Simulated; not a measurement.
# ZnSbO: one candidate of a structure search, part 2 of 3

Where does this trial cell of ZnSbO go when cell and atoms are let free?

DFT PBE, scalar-relativistic, plane waves, PAW. Earlier steps stand in the parts before.

### 3 A loose first relaxation

input.yaml, as its differences from that of step 2:

```diff
@@ -22 +22,6 @@
   eigenvalues: true
+relax:
+  adjacent_minimum: "off"
+  f_tol: 0.04
+  max_steps: 70
+  cell: { stress_tol: 0.4 }
```

Run with:

```bash
$ dft run input.yaml --threads 1 --pin off --max-ram 2560MiB --backend cpu --events-out ev --progress --plain --runs-dir out
```

Standard output:

```text
Warning: RAYON_NUM_THREADS=1 ignored (pool sized by the plan → 1); use --threads N
Engine: dft, x86_64-unknown-linux-gnu
Pseudopotentials: kind: paw
Pseudopotential: Zn, paw, valence charge 12, recommended cutoff 420 eV (normal), Zn.paw
Pseudopotential: Sb, paw, valence charge 15, recommended cutoff 420 eV (normal), Sb.paw
Pseudopotential: O, paw, valence charge 6, recommended cutoff 420 eV (normal), O.paw
Functional definition: PBE
  parameter kappa = 0.804
  parameter beta = 0.06672455060314922
  exchange = pbe_x(kappa = kappa, mu = beta*pi^2/3)
  correlation = pbe_c(beta = beta)
Crystal: 3 atoms, lattice volume = 46.547 Å³
Basis set: ecut = 420 eV, 909 PW (Γ), exchange–correlation on 48×48×60 points (8 copies of the dense FFT grid, shifted against one another)
Bands: 21, of which v1, the nominal top of the filled ones, is band 17 counted from 1 (16 counted from 0)
Symmetry: 6 space group operations
Space group: P3m1 (ITA 156), of the structure as read, at distance tolerance 3.6e-5 Å
k-points: 24 of 144 (time reversal used)
Non-local potential: Zn, projectors of the file, l = 0: 2, l = 1: 2, l = 2: 3, l = 3: 1
Non-local potential: Sb, projectors of the file, l = 0: 2, l = 1: 2, l = 2: 2, l = 3: 2
Non-local potential: O, projectors of the file, l = 0: 2, l = 1: 2, l = 2: 1
PAW form: soft (Blöchl's): semilocal exchange-correlation on the pseudo side does not see the compensation charge
PAW one-centre angular grid: Zn, 590 points (default); XC on 64 Gauss nodes
PAW one-centre angular grid: Sb, 590 points (default); XC on 64 Gauss nodes
PAW one-centre angular grid: O, 110 points (default); XC on 64 Gauss nodes
Initial density: superposition of atomic densities (neutral atoms: chi_scale 0, normalization atom), corrected by the library's trained network
Initial wavefunctions: pseudopotential atomic-orbital guess
Functional: x = pbe(κ = 0.804, μ = 0.2195149727645171), c = pbe(β = 0.06672455060314922)
SCF iter   1: F=—  HF=-10367.359239 eV  |F-HF|=—  |Δ(HF+E_count)|=         —  Δρ=1.08e-2  dr2=5.88e-2  ethr=1.77e-3  ⟨swp⟩=6.2  Hψ=2654  notcnv=0
preconditioner: auto → Kerker (q_TF=auto, 2.576 Å⁻¹)  [metal: Δε(μ)=0.085 eV  Ē_g=18.694 eV  σ=0.100 eV  W_gap=0.40  n_scr=20 (ndim 8)  ℏωp=31.3 eV  f_vac=0.000  D(μ)=1.56/eV (n_scr^D=8)]
SCF iter   2: F=—  HF=-10367.349925 eV  |F-HF|=—  |Δ(HF+E_count)|=   9.31e-3  Δρ=4.99e-3  dr2=1.50e-2  ethr=1.78e-4  ⟨swp⟩=1.1  Hψ=699  notcnv=0
preconditioner: auto → Resta (q_TF=auto, 2.576 Å⁻¹)  ε∞=3.8  [insulator: Δε(μ)=0.232 eV  Ē_g=18.689 eV  σ=0.100 eV  W_gap=0.57  n_scr=20 (ndim 8)  ℏωp=31.3 eV  f_vac=0.000  D(μ)=1.81/eV (n_scr^D=20)  ε∞_Penn≈3.8]
SCF iter   3: F=—  HF=-10367.347268 eV  |F-HF|=—  |Δ(HF+E_count)|=   2.66e-3  Δρ=1.71e-3  dr2=9.96e-4  ethr=4.54e-5  ⟨swp⟩=2.5  Hψ=700  notcnv=0
SCF iter   4: F=—  HF=-10367.346938 eV  |F-HF|=—  |Δ(HF+E_count)|=   3.30e-4  Δρ=5.83e-4  dr2=9.69e-5  ethr=3.02e-6  ⟨swp⟩=2.0  Hψ=717  notcnv=0  defer=1
SCF iter   5: F=—  HF=-10367.346936 eV  |F-HF|=—  |Δ(HF+E_count)|=   2.24e-6  Δρ=1.62e-4  dr2=1.27e-5  ethr=2.94e-7  ⟨swp⟩=2.0  Hψ=828  notcnv=0  defer=1
SCF iter   6: F=—  HF=-10367.346935 eV  |F-HF|=—  |Δ(HF+E_count)|=   1.37e-6  Δρ=6.83e-5  dr2=2.27e-6  ethr=3.83e-8  ⟨swp⟩=2.1  Hψ=842  notcnv=0  defer=1
SCF iter   7: F=—  HF=-10367.346936 eV  |F-HF|=—  |Δ(HF+E_count)|=   9.17e-7  Δρ=2.34e-5  dr2=1.96e-7  ethr=6.89e-9  ⟨swp⟩=2.0  Hψ=779  notcnv=0  defer=1
SCF iter   8: F=-10367.346936 eV  HF=-10367.346936 eV  |F-HF|=2.90e-9  |Δ(HF+E_count)|=   5.44e-9  Δρ=3.66e-6  dr2=6.75e-9  ethr=3.03e-10  ⟨swp⟩=5.9  Hψ=1997  notcnv=0
SCF 1 converged in 8 iterations: F = -10367.346936 eV  dr2 = 6.75e-9
relax step   1: F+E_penalty+E_count = -10367.34693560 eV  Δ(F+E_penalty+E_count) = +0.000e0 eV  max|allowed force component| = 5.626e0 eV/Å  Δτ_max = 0.0000 Å  P = +18.953 GPa  Ω = 46.547 Å³  (8 SCF iters, dr2 threshold 1.00e-7 eV, accepted)
Crystal: 3 atoms, lattice volume = 47.892 Å³
Basis set: ecut = 420 eV, 921 PW (Γ), exchange–correlation on 48×48×60 points (8 copies of the dense FFT grid, shifted against one another)
Initial density: handed on by an earlier stage of this run
Initial wavefunctions: those handed on with the density
iter 1 solved again at ethr=5.99e-4 eV; its pass at ethr=3.10e-3 eV (dr2=1.98e-1 eV) is discarded
SCF iter   1: F=—  HF=-10368.837128 eV  |F-HF|=—  |Δ(HF+E_count)|=         —  Δρ=2.26e-2  dr2=1.99e-1  ethr=5.99e-4  ⟨swp⟩=1.0  Hψ=2965  notcnv=0
preconditioner: auto → Kerker (q_TF=auto, 2.564 Å⁻¹)  [metal: Δε(μ)=0.029 eV  Ē_g=18.349 eV  σ=0.100 eV  W_gap=0.16  n_scr=20 (ndim 8)  ℏωp=30.8 eV  f_vac=0.000  D(μ)=1.27/eV (n_scr^D=8)]
SCF iter   2: F=—  HF=-10368.795765 eV  |F-HF|=—  |Δ(HF+E_count)|=   4.14e-2  Δρ=9.22e-3  dr2=4.61e-2  ethr=5.99e-4  ⟨swp⟩=2.0  Hψ=840  notcnv=0
SCF iter   3: F=—  HF=-10368.783384 eV  |F-HF|=—  |Δ(HF+E_count)|=   1.24e-2  Δρ=4.77e-3  dr2=1.22e-2  ethr=1.40e-4  ⟨swp⟩=2.0  Hψ=971  notcnv=0  defer=5
SCF iter   4: F=—  HF=-10368.780200 eV  |F-HF|=—  |Δ(HF+E_count)|=   3.18e-3  Δρ=1.38e-3  dr2=1.09e-3  ethr=3.71e-5  ⟨swp⟩=2.0  Hψ=621  notcnv=0  defer=5
SCF iter   5: F=—  HF=-10368.780315 eV  |F-HF|=—  |Δ(HF+E_count)|=   1.15e-4  Δρ=2.76e-4  dr2=8.53e-5  ethr=3.30e-6  ⟨swp⟩=2.0  Hψ=738  notcnv=0  defer=5
SCF iter   6: F=—  HF=-10368.780292 eV  |F-HF|=—  |Δ(HF+E_count)|=   2.28e-5  Δρ=1.05e-4  dr2=1.27e-5  ethr=2.58e-7  ⟨swp⟩=2.2  Hψ=808  notcnv=0  defer=5
SCF iter   7: F=—  HF=-10368.780292 eV  |F-HF|=—  |Δ(HF+E_count)|=   6.14e-7  Δρ=3.96e-5  dr2=9.08e-7  ethr=3.86e-8  ⟨swp⟩=2.0  Hψ=728  notcnv=0  defer=5
SCF iter   8: F=-10368.780292 eV  HF=-10368.780292 eV  |F-HF|=4.29e-9  |Δ(HF+E_count)|=   4.24e-8  Δρ=1.05e-5  dr2=6.42e-8  ethr=9.09e-10  ⟨swp⟩=7.6  Hψ=2444  notcnv=0
SCF 2 converged in 8 iterations: F = -10368.780292 eV  dr2 = 6.42e-8
relax step   2: F+E_penalty+E_count = -10368.78029155 eV  Δ(F+E_penalty+E_count) = -1.433e0 eV  max|allowed force component| = 2.374e0 eV/Å  Δτ_max = 0.1947 Å  P = +4.630 GPa  Ω = 47.892 Å³  energy of the carried Pulay correction = -2.691e-3 eV  (8 SCF iters, dr2 threshold 3.00e-7 eV, accepted)
Crystal: 3 atoms, lattice volume = 46.881 Å³
Basis set: ecut = 420 eV, 915 PW (Γ), exchange–correlation on 48×48×60 points (8 copies of the dense FFT grid, shifted against one another)
iter 1 solved again at ethr=4.49e-4 eV; its pass at ethr=3.10e-3 eV (dr2=1.48e-1 eV) is discarded
SCF iter   1: F=—  HF=-10369.350447 eV  |F-HF|=—  |Δ(HF+E_count)|=         —  Δρ=2.17e-2  dr2=1.47e-1  ethr=4.49e-4  ⟨swp⟩=1.0  Hψ=3189  notcnv=0
preconditioner: auto → Resta (q_TF=auto, 2.573 Å⁻¹)  ε∞=3.9  [insulator: Δε(μ)=0.132 eV  Ē_g=18.266 eV  σ=0.100 eV  W_gap=0.63  n_scr=20 (ndim 8)  ℏωp=31.2 eV  f_vac=0.000  D(μ)=0.79/eV (n_scr^D=2)  ε∞_Penn≈3.9]
SCF iter   2: F=—  HF=-10369.312801 eV  |F-HF|=—  |Δ(HF+E_count)|=   3.76e-2  Δρ=8.00e-3  dr2=2.03e-2  ethr=4.46e-4  ⟨swp⟩=2.1  Hψ=842  notcnv=0
SCF iter   3: F=—  HF=-10369.307155 eV  |F-HF|=—  |Δ(HF+E_count)|=   5.65e-3  Δρ=3.48e-3  dr2=3.72e-3  ethr=6.16e-5  ⟨swp⟩=2.0  Hψ=981  notcnv=0  defer=6
SCF iter   4: F=—  HF=-10369.306355 eV  |F-HF|=—  |Δ(HF+E_count)|=   8.00e-4  Δρ=8.90e-4  dr2=2.25e-4  ethr=1.13e-5  ⟨swp⟩=2.0  Hψ=679  notcnv=0  defer=6
SCF iter   5: F=—  HF=-10369.306591 eV  |F-HF|=—  |Δ(HF+E_count)|=   2.36e-4  Δρ=1.89e-4  dr2=1.15e-5  ethr=6.80e-7  ⟨swp⟩=2.0  Hψ=746  notcnv=0  defer=6
SCF iter   6: F=—  HF=-10369.306596 eV  |F-HF|=—  |Δ(HF+E_count)|=   4.70e-6  Δρ=3.59e-5  dr2=5.29e-7  ethr=3.48e-8  ⟨swp⟩=2.5  Hψ=840  notcnv=0  defer=6
SCF iter   7: F=-10369.306596 eV  HF=-10369.306596 eV  |F-HF|=1.33e-10  |Δ(HF+E_count)|=   2.23e-7  Δρ=1.14e-5  dr2=4.65e-8  ethr=9.09e-10  ⟨swp⟩=7.4  Hψ=2473  notcnv=0
SCF 3 converged in 7 iterations: F = -10369.306596 eV  dr2 = 4.65e-8
relax step   3: F+E_penalty+E_count = -10369.30659598 eV  Δ(F+E_penalty+E_count) = -5.263e-1 eV  max|allowed force component| = 5.264e-1 eV/Å  Δτ_max = 0.1691 Å  P = +4.129 GPa  Ω = 46.881 Å³  energy of the carried Pulay correction = -6.753e-4 eV  (7 SCF iters, dr2 threshold 3.00e-7 eV, accepted)
[... from here on, the SCF cycles and remarks between the steps are left out ...]
relax step   4: F+E_penalty+E_count = -10369.44709557 eV  Δ(F+E_penalty+E_count) = -1.405e-1 eV  max|allowed force component| = 5.744e-1 eV/Å  Δτ_max = 0.0373 Å  P = +1.378 GPa  Ω = 48.082 Å³  energy of the carried Pulay correction = -3.064e-3 eV  (6 SCF iters, dr2 threshold 3.00e-7 eV, accepted)
relax step   5: F+E_penalty+E_count = -10369.57275931 eV  Δ(F+E_penalty+E_count) = -1.257e-1 eV  max|allowed force component| = 4.476e-1 eV/Å  Δτ_max = 0.0561 Å  P = +0.818 GPa  Ω = 48.557 Å³  energy of the carried Pulay correction = -3.992e-3 eV  (7 SCF iters, dr2 threshold 3.00e-7 eV, accepted)
relax step   6: F+E_penalty+E_count = -10369.64251043 eV  Δ(F+E_penalty+E_count) = -6.975e-2 eV  max|allowed force component| = 1.476e-1 eV/Å  Δτ_max = 0.0806 Å  P = +0.852 GPa  Ω = 49.221 Å³  energy of the carried Pulay correction = -5.274e-3 eV  (8 SCF iters, dr2 threshold 3.00e-7 eV, accepted)
relax step   7: F+E_penalty+E_count = -10369.63517509 eV  Δ(F+E_penalty+E_count) = +7.335e-3 eV  max|allowed force component| = 2.147e-1 eV/Å  Δτ_max = 0.0954 Å  P = +2.575 GPa  Ω = 49.549 Å³  energy of the carried Pulay correction = -5.901e-3 eV  (8 SCF iters, dr2 threshold 3.00e-7 eV, rejected (line search))
relax step   8: F+E_penalty+E_count = -10369.64865383 eV  Δ(F+E_penalty+E_count) = -6.143e-3 eV  max|allowed force component| = 5.572e-2 eV/Å  Δτ_max = 0.0457 Å  P = -0.744 GPa  Ω = 50.425 Å³  energy of the carried Pulay correction = -7.552e-3 eV  (10 SCF iters, accepted)
relax step   9: F+E_penalty+E_count = -10369.65028533 eV  Δ(F+E_penalty+E_count) = -1.631e-3 eV  max|allowed force component| = 8.420e-3 eV/Å  Δτ_max = 0.0097 Å  P = +0.043 GPa  Ω = 50.175 Å³  energy of the carried Pulay correction = -7.085e-3 eV  (6 SCF iters, dr2 threshold 3.00e-7 eV, accepted)
relax step  10: F+E_penalty+E_count = -10369.73516684 eV  Δ(F+E_penalty+E_count) = -8.488e-2 eV  max|allowed force component| = 2.059e-2 eV/Å  Δτ_max = 0.0000 Å  P = +1.993 GPa  Ω = 50.175 Å³  stress off target by 5.21e0 GPa  SCF on the basis re-selected at this cell (its energy is not comparable with the rows above)  (8 SCF iters)
relax step  11: F+E_penalty+E_count = -10369.77502201 eV  Δ(F+E_penalty+E_count) = -3.986e-2 eV  max|allowed force component| = 4.160e-2 eV/Å  Δτ_max = 0.0183 Å  P = +1.295 GPa  Ω = 51.382 Å³  energy of the carried Pulay correction = -2.734e-3 eV  (7 SCF iters, dr2 threshold 3.00e-7 eV, accepted)
relax step  12: F+E_penalty+E_count = -10369.80901018 eV  Δ(F+E_penalty+E_count) = -3.399e-2 eV  max|allowed force component| = 7.649e-2 eV/Å  Δτ_max = 0.0421 Å  P = +0.754 GPa  Ω = 53.274 Å³  energy of the carried Pulay correction = -8.004e-3 eV  (8 SCF iters, dr2 threshold 3.00e-7 eV, accepted)
relax step  13: F+E_penalty+E_count = -10369.84249366 eV  Δ(F+E_penalty+E_count) = -3.348e-2 eV  max|allowed force component| = 8.827e-2 eV/Å  Δτ_max = 0.0724 Å  P = +0.827 GPa  Ω = 55.398 Å³  energy of the carried Pulay correction = -1.558e-2 eV  (7 SCF iters, dr2 threshold 3.00e-7 eV, accepted)
relax step  14: F+E_penalty+E_count = -10369.86398413 eV  Δ(F+E_penalty+E_count) = -2.149e-2 eV  max|allowed force component| = 3.949e-2 eV/Å  Δτ_max = 0.0795 Å  P = -0.090 GPa  Ω = 57.725 Å³  energy of the carried Pulay correction = -2.594e-2 eV  (9 SCF iters, dr2 threshold 3.00e-7 eV, accepted)
relax step  15: F+E_penalty+E_count = -10369.83707191 eV  Δ(F+E_penalty+E_count) = +2.691e-2 eV  max|allowed force component| = 1.459e-1 eV/Å  Δτ_max = 0.0684 Å  P = +0.683 GPa  Ω = 58.579 Å³  energy of the carried Pulay correction = -2.973e-2 eV  (9 SCF iters, dr2 threshold 3.00e-7 eV, rejected (line search))
relax step  16: F+E_penalty+E_count = -10369.85930325 eV  Δ(F+E_penalty+E_count) = +4.681e-3 eV  max|allowed force component| = 2.195e-2 eV/Å  Δτ_max = 0.0514 Å  P = -1.083 GPa  Ω = 58.864 Å³  energy of the carried Pulay correction = -3.100e-2 eV  (11 SCF iters, accepted)
relax step  17: F+E_penalty+E_count = -10369.86549778 eV  Δ(F+E_penalty+E_count) = -6.195e-3 eV  max|allowed force component| = 6.726e-4 eV/Å  Δτ_max = 0.0121 Å  P = -0.023 GPa  Ω = 58.096 Å³  energy of the carried Pulay correction = -2.760e-2 eV  (7 SCF iters, dr2 threshold 3.00e-7 eV, accepted)
relax step  18: F+E_penalty+E_count = -10369.94140965 eV  Δ(F+E_penalty+E_count) = -7.591e-2 eV  max|allowed force component| = 6.428e-4 eV/Å  Δτ_max = 0.0000 Å  P = +1.091 GPa  Ω = 58.096 Å³  stress off target by 3.14e0 GPa  SCF on the basis re-selected at this cell (its energy is not comparable with the rows above)  (9 SCF iters)
relax step  19: F+E_penalty+E_count = -10369.96534407 eV  Δ(F+E_penalty+E_count) = -2.393e-2 eV  max|allowed force component| = 4.557e-3 eV/Å  Δτ_max = 0.0028 Å  P = +0.934 GPa  Ω = 59.415 Å³  energy of the carried Pulay correction = -2.539e-3 eV  (7 SCF iters, dr2 threshold 3.00e-7 eV, accepted)
relax step  20: F+E_penalty+E_count = -10369.98468439 eV  Δ(F+E_penalty+E_count) = -1.934e-2 eV  max|allowed force component| = 1.044e-3 eV/Å  Δτ_max = 0.0023 Å  P = +0.529 GPa  Ω = 61.335 Å³  energy of the carried Pulay correction = -6.977e-3 eV  (7 SCF iters, dr2 threshold 3.00e-7 eV, accepted)
relax step  21: F+E_penalty+E_count = -10369.99021924 eV  Δ(F+E_penalty+E_count) = -5.535e-3 eV  max|allowed force component| = 1.883e-3 eV/Å  Δτ_max = 0.0010 Å  P = +0.179 GPa  Ω = 63.214 Å³  energy of the carried Pulay correction = -1.232e-2 eV  (6 SCF iters, dr2 threshold 3.00e-7 eV, accepted)
relax step  22: F+E_penalty+E_count = -10369.98866877 eV  Δ(F+E_penalty+E_count) = +1.550e-3 eV  max|allowed force component| = 1.760e-3 eV/Å  Δτ_max = 0.0014 Å  P = +0.009 GPa  Ω = 63.940 Å³  energy of the carried Pulay correction = -1.468e-2 eV  (7 SCF iters, accepted)
relax step  23: F+E_penalty+E_count = -10370.01677675 eV  Δ(F+E_penalty+E_count) = -2.811e-2 eV  max|allowed force component| = 1.753e-3 eV/Å  Δτ_max = 0.0000 Å  P = +0.291 GPa  Ω = 63.940 Å³  stress off target by 9.42e-1 GPa  SCF on the basis re-selected at this cell (its energy is not comparable with the rows above)  (7 SCF iters)
relax step  24: F+E_penalty+E_count = -10370.02195246 eV  Δ(F+E_penalty+E_count) = -5.176e-3 eV  max|allowed force component| = 1.063e-3 eV/Å  Δτ_max = 0.0016 Å  P = +0.209 GPa  Ω = 65.587 Å³  energy of the carried Pulay correction = -2.945e-3 eV  (6 SCF iters, dr2 threshold 3.00e-7 eV, accepted)
relax step  25: F+E_penalty+E_count = -10370.02140419 eV  Δ(F+E_penalty+E_count) = +5.483e-4 eV  max|allowed force component| = 1.753e-3 eV/Å  Δτ_max = 0.0042 Å  P = +0.001 GPa  Ω = 67.545 Å³  energy of the carried Pulay correction = -7.137e-3 eV  (6 SCF iters, dr2 threshold 3.00e-7 eV, accepted)
Basis set: ecut = 420 eV, 1357 PW (Γ), exchange–correlation on 48×48×100 points (8 copies of the dense FFT grid, shifted against one another)
iter 1 solved again at ethr=3.24e-7 eV; its pass at ethr=3.10e-3 eV (dr2=1.07e-4 eV) is discarded
SCF iter   1: F=—  HF=-10370.028230 eV  |F-HF|=—  |Δ(HF+E_count)|=         —  Δρ=6.62e-4  dr2=3.20e-5  ethr=3.24e-7  ⟨swp⟩=2.8  Hψ=3845  notcnv=0
preconditioner: auto → Resta (q_TF=auto, 2.421 Å⁻¹)  ε∞=5.5  [insulator: Δε(μ)=0.330 eV  Ē_g=10.227 eV  σ=0.100 eV  W_gap=0.70  n_scr=22 (ndim 8)  ℏωp=21.7 eV  f_vac=0.008  D(μ)=4.39/eV (n_scr^D=48)  ε∞_Penn≈5.5]
SCF iter   2: F=—  HF=-10370.030575 eV  |F-HF|=—  |Δ(HF+E_count)|=   2.34e-3  Δρ=3.31e-4  dr2=7.97e-6  ethr=9.70e-8  ⟨swp⟩=2.0  Hψ=777  notcnv=0
SCF iter   3: F=—  HF=-10370.031306 eV  |F-HF|=—  |Δ(HF+E_count)|=   7.31e-4  Δρ=7.72e-5  dr2=5.60e-7  ethr=2.42e-8  ⟨swp⟩=2.0  Hψ=775  notcnv=0
SCF iter   4: F=—  HF=-10370.031341 eV  |F-HF|=—  |Δ(HF+E_count)|=   3.47e-5  Δρ=1.97e-5  dr2=1.79e-7  ethr=1.70e-9  ⟨swp⟩=2.0  Hψ=778  notcnv=0
SCF iter   5: F=—  HF=-10370.031341 eV  |F-HF|=—  |Δ(HF+E_count)|=   5.72e-7  Δρ=4.78e-6  dr2=3.80e-8  ethr=5.42e-10  ⟨swp⟩=2.0  Hψ=716  notcnv=0
SCF iter   6: F=—  HF=-10370.031341 eV  |F-HF|=—  |Δ(HF+E_count)|=  1.09e-11  Δρ=1.84e-6  dr2=7.73e-9  ethr=1.15e-10  ⟨swp⟩=2.6  Hψ=735  notcnv=0
SCF iter   7: F=-10370.031341 eV  HF=-10370.031341 eV  |F-HF|=1.82e-12  |Δ(HF+E_count)|=   2.08e-9  Δρ=5.14e-7  dr2=2.99e-10  ethr=5.82e-12  ⟨swp⟩=5.3  Hψ=1941  notcnv=0
SCF 26 converged in 7 iterations: F = -10370.031341 eV  dr2 = 2.99e-10
relax step  26: F+E_penalty+E_count = -10370.03134124 eV  Δ(F+E_penalty+E_count) = -9.937e-3 eV  max|allowed force component| = 1.798e-3 eV/Å  Δτ_max = 0.0000 Å  P = +0.074 GPa  Ω = 67.545 Å³  stress off target by 3.42e-1 GPa  SCF on the basis re-selected at this cell (its energy is not comparable with the rows above)  (7 SCF iters)
basis re-selected at this cell: Δ(F+E_penalty+E_count) = -9.937e-3 eV, ΔP = +0.072 GPa vs the last step (what re-selecting the basis moved, of the pressure what is left beyond the Pulay correction that the steps carried, after the strain that the cell walked since its last selection, with what the two solves' SCF thresholds leave and, on support functions, any second-order correction that the steps lacked; it is no measure of the basis error at this ecutwfc). The dense FFT grid was sized anew with the basis: this SCF ran on 24×24×50 points, the steps before it on 24×24×48, so part of this shift can come from that change (see relax.cell in the input reference). This SCF's stress stands 3.42e-1 GPa from its target on what of the cell is left free (relax.cell.stress_tol is 4.00e-1 GPa) and its largest allowed force component is 1.80e-3 eV/Å (relax.f_tol is 4.00e-2 eV/Å): within both
SCF converged after 7 iterations
Free energy (F): -10370.031341 eV
Harris-Foulkes:  -10370.031341 eV  (|F-HF|=1.82e-12)
Internal energy: -10370.009372 eV  (E = F + TS)
E sigma→0 (E₀):  -10370.020356 eV
Entropy (-TS):   -0.021970 eV (-7.323 meV/atom)
Fermi energy:    6.391969 eV
--- Per-component energies (eV) ---
  E_band       = -218.674975
  E_kinetic    = 509.752579
  E_local      = -4222.865390  (includes V_loc(G=0)·N_el)
  E_nonlocal   = 1026.818547
  E_hartree    = 1817.469245
  E_xc         = -346.919403
  E_vxc        = -238.943098  (∫ρ·V_xc dr)
  E_paw        = -6562.268749  (= ΣΔE_a)
  E_vpaw       = -928.377502  (= ΣTr[D̂ρ^β])
  E_aug_tail   = 0.002112  (compensation charges beyond the density's cutoff)
  E_ewald      = -2591.998311
  E_smearing   = -0.021970  (= −TS)
  E_closure    = -0.000000  (closes the sum)
  Σ components = -10370.031341   (vs F -10370.031341, Δ=0.00e0)
--- Forces (eV/Å), atoms counted from 1 ---
  atom   1  Zn     0.00000000     0.00000000    -0.00009163
  atom   2  Sb     0.00000000     0.00000000    -0.00170607
  atom   3  O     -0.00000000    -0.00000000     0.00179759
  max |Σ_I F_I| component: 1.13e-7 eV/Å
--- Stress (GPa, compression-positive) ---
       -0.060382      -0.000000       0.000000
       -0.000000      -0.060382      -0.000000
        0.000000      -0.000000       0.341920
  P = ⅓ Tr σ = 0.0737 GPa (0.737 kbar)
--- Band table (eV; the first three rows and the last of 24) ---
  k-point 0: bands = ["-22.8981", "-22.8981", "-22.8828", "-22.8246", "-22.8246", "-11.9384", "-4.9587", "-0.5868", "-0.5868", "0.7867", "0.8254", "0.8254", "2.1455", "4.6621", "5.6067", "5.6067", "7.1241", "11.9473", "11.9473", "13.1937", "13.7425"]
  k-point 1: bands = ["-22.8981", "-22.8981", "-22.8828", "-22.8246", "-22.8246", "-11.9381", "-4.9637", "-0.5867", "-0.5867", "0.7489", "0.8254", "0.8254", "2.4264", "4.1293", "5.6068", "5.6068", "7.7015", "11.5971", "11.9488", "11.9488", "15.7130"]
  k-point 2: bands = ["-22.8981", "-22.8981", "-22.8828", "-22.8246", "-22.8246", "-11.9379", "-4.9687", "-0.5867", "-0.5867", "0.7171", "0.8254", "0.8254", "2.9624", "3.4118", "5.6068", "5.6068", "8.3494", "10.6472", "11.9504", "11.9504", "17.3287"]
  k-point 23: bands = ["-22.8523", "-22.8523", "-22.8507", "-22.8506", "-22.8231", "-11.3786", "-0.8653", "-0.1407", "0.3008", "0.6539", "0.7030", "1.4755", "1.7771", "1.8789", "3.4804", "3.4970", "4.8955", "7.2254", "11.4304", "12.1725", "12.2672"]
--- Relaxed structure (22 steps of the walk, 20 accepted, 4 SCFs on fresh bases) ---
  F+E_penalty+E_count = -10370.03134124 eV   max|allowed force component| = 1.798e-3 eV/Å   (the final SCF, on the basis selected at the relaxed cell)
  cell:  # Å, volume = 67.5450 Å³
    - [3.2707646382825137, 7.24308705406086e-32, 7.452797862522558e-17]
    - [-1.6353823191412569, 2.8325652665524776, -3.726398931261284e-17]
    - [9.542936661294483e-17, 5.2912064673431586e-33, 7.290615599461663]
  atoms:
    - { symbol: Zn, position: [0.3333333333333333, 0.6666666666666666, 0.16635998346332193] }
    - { symbol: Sb, position: [-2.9973351910469674e-18, -1.8805941355915788e-32, 0.6672954343917676] }
    - { symbol: O, position: [0.6666666666666666, 0.3333333333333333, 0.1663445821449103] }
```

Wall time 1.8 min (1 thread of Intel Xeon at 2.70GHz, shared host); peak memory 0.41 GiB.

Relaxation path:

| step | E - E(step 1) (eV/cell) | largest force component (eV/Å) | pressure (GPa) | volume (Å³) |
| --- | --- | --- | --- | --- |
| 1 | 0.0000 | 5.6261 | 18.95 | 46.55 |
| 2 | -1.4334 | 2.3736 | 4.63 | 47.89 |
| 3 | -1.9597 | 0.5264 | 4.13 | 46.88 |
| 4 | -2.1002 | 0.5744 | 1.38 | 48.08 |
| 5 | -2.2258 | 0.4476 | 0.82 | 48.56 |
| 6 | -2.2956 | 0.1476 | 0.85 | 49.22 |
| 7 | -2.2882 | 0.2147 | 2.58 | 49.55 |
| 8 | -2.3017 | 0.0557 | -0.74 | 50.42 |
| 9 | -2.3033 | 0.0084 | 0.04 | 50.18 |
| 10 | -2.3882 | 0.0206 | 1.99 | 50.18 |
| 11 | -2.4281 | 0.0416 | 1.30 | 51.38 |
| 12 | -2.4621 | 0.0765 | 0.75 | 53.27 |
| 13 | -2.4956 | 0.0883 | 0.83 | 55.40 |
| 14 | -2.5170 | 0.0395 | -0.09 | 57.73 |
| 15 | -2.4901 | 0.1459 | 0.68 | 58.58 |
| 16 | -2.5124 | 0.0220 | -1.08 | 58.86 |
| 17 | -2.5186 | 0.0007 | -0.02 | 58.10 |
| 18 | -2.5945 | 0.0006 | 1.09 | 58.10 |
| 19 | -2.6184 | 0.0046 | 0.93 | 59.42 |
| 20 | -2.6377 | 0.0010 | 0.53 | 61.33 |
| 21 | -2.6433 | 0.0019 | 0.18 | 63.21 |
| 22 | -2.6417 | 0.0018 | 0.01 | 63.94 |
| 23 | -2.6698 | 0.0018 | 0.29 | 63.94 |
| 24 | -2.6750 | 0.0011 | 0.21 | 65.59 |
| 25 | -2.6745 | 0.0018 | 0.00 | 67.55 |
| 26 | -2.6844 | 0.0018 | 0.07 | 67.55 |

Step 1 is the start. Steps 10, 18, 23, 26 each repeat the geometry before them on a plane-wave basis chosen anew, so the energy can jump there without any move. Steps 7, 15 were tried and not accepted. The walk judges its steps with a correction for the finite basis (Pulay term) that this column leaves out, so accepted steps can climb here and lower ones be refused.

|  | before | after | change |
| --- | --- | --- | --- |
| a (Å) | 3.475 | 3.271 | -5.9 % |
| b (Å) | 3.475 | 3.271 | -5.9 % |
| c (Å) | 4.450 | 7.291 | +63.8 % |
| volume (Å³/atom) | 15.52 | 22.52 | +45.1 % |
| shortest distance (Å) | 2.298 | 1.888 | -17.8 % |
| space group (0.01 Å) | P3m1 | P3m1 | same |

The end holds layers, chains or molecules that no bond joins, and this functional has no dispersion term, so the space between them comes out too large.

The run keeps the 6 symmetry operations of the start, so it could not have lowered the symmetry.

(Part 2 of 3 ends here.)
